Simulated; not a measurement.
**Zr2BN under changes of volume**

One of the cells (13.334 Å³/atom); the others are scaled copies at fixed shape and fractional positions:

```
Zr N B
1.0
     1.66778    0.96289    5.53544
    -1.66778    0.96289    5.53544
     0.00000   -1.92579    5.53544
Zr N B
2 1 1
Direct
  0.74754 0.74754 0.74754
  0.25246 0.25246 0.25246
  0.00000 0.00000 0.00000
  0.50000 0.50000 0.50000
```

The cell comes from a database or a generator and needn't be the stable form of this composition.

```yaml
Program: an electronic-structure code
Functional: LDA
Potentials_or_basis: built-in PAW
Cutoff: "420 eV (not typed: the program's choice for these potentials)"
k_mesh: 9 × 9 × 9
Occupations: fermi-dirac, width 0.05 eV
Spin: no spin polarisation
```

```tsv
volume (Å³/atom)	energy over the lowest point (meV/atom)	pressure (GPa)	largest force (eV/Å)
12.534	2.16	3.8	0.387
12.801	0.00	-1.1	0.361
13.067	5.52	-5.5	0.335
13.334	?	?	?
13.601	36.57	-12.9	0.282
13.867	60.79	-16.1	0.255
14.134	90.02	-18.9	0.229
```

Problem. What does the run at 13.334 Å³/atom give?

Solution. Energy over the lowest point 17.95 meV/atom; pressure -9.4 GPa; largest force 0.309 eV/Å.

Worked out: A Birch-Murnaghan fit of order 3 (a polynomial in V^(-2/3)) to the other rows has its minimum at 12.74 Å³/atom with B0 = V·E''(V) = 226 GPa and B' = 4.1 at fixed shape and positions, which overstates the stiffness. It gives 17.94 meV/atom at 13.334 Å³/atom, against the run's 17.95, and -dE/dV = -9.4 GPa, against -9.4.

Energies are extrapolated to zero smearing.

Caveats: the PAW data sets come from PBE, with cores solved anew for the run's functional, which leaves a small shift of forces and pressure.

Timing: 7 timed runs behind this (LDA single point; inputs of 4 atoms) took 2.1 to 3.4 s of wall time each (median 2.2 s), on 2 threads of Arm Neoverse V2. Launch command: `dft run input.yaml --threads 2 --pin off --max-ram 5632MiB --backend cpu --events-out ev --progress --plain --runs-dir out`. The hosts were shared, so the times are rough. The program was a development build.
